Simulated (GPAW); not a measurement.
Crystal: FePbO3.

```
CELL_PARAMETERS angstrom
3.94754 0.00000 0.00000
0.00000 3.94754 0.00000
0.00000 0.00000 3.94754
ATOMIC_POSITIONS crystal
Pb 0.00000 0.00000 0.00000
Fe 0.50000 0.50000 0.50000
O 0.00000 0.50000 0.50000
O 0.50000 0.00000 0.50000
O 0.50000 0.50000 0.00000
```

Measurements of this composition are mostly on another form, of space group No. 63.

| Item | Value |
| --- | --- |
| Program | GPAW 26.7.0 |
| Task | relaxation of cell and atoms |
| Functional | PBEsol |
| Potentials or basis | PAW data sets generated in the run's folder for this functional |
| Cutoff | 800 eV |
| Basis | pw |
| k mesh | 5 × 5 × 5 |
| Occupations | fermi-dirac, width 0.05 eV |
| Spin | collinear spin, ferromagnetic start |
| Starting moments | [0.0, 3.0, 0.0, 0.0, 0.0] μB |

At the start: pressure -12.1 GPa; volume 12.30 Å³/atom.

Problem. How do energy, volume and symmetry change on relaxing?

Solution. Over 5 steps the energy falls by 42.8 meV/atom and the volume is 11.15 Å³/atom (-9.3 %); space group Pm-3m (No. 221, to 0.05 Å); moment 3.06 μB per cell.

The path:
```csv
step,energy change (eV),largest force (eV/Å),pressure (GPa),volume (Å³)
1,0.0000,0.0000,-12.07,61.51
2,-0.0342,0.0000,-11.09,61.03
3,-0.2126,0.0000,-1.42,56.23
4,-0.2135,0.0000,0.50,55.61
5,-0.2138,0.0000,-0.01,55.77
```

Final structure:
```
Pb Fe O
1.0
     3.82065    0.00000    0.00000
     0.00000    3.82065    0.00000
     0.00000    0.00000    3.82065
Pb Fe O
1 1 3
Direct
  0.00000 0.00000 0.00000
  0.50000 0.50000 0.50000
  0.00000 0.50000 0.50000
  0.50000 0.00000 0.50000
  0.50000 0.50000 0.00000
```

Caveat: each step starts from the last one's moments, so a moment once lost doesn't come back; the real-space grid changes only in steps as the cell moves; a cell with one magnetic atom can't hold antiferromagnetic order, which such compounds often take.

The PBEsol cell relaxation behind this (5 atoms in its input) took 4.6 min of wall time on one thread of Arm Neoverse V1. The host was shared with other jobs, which can slow a run.
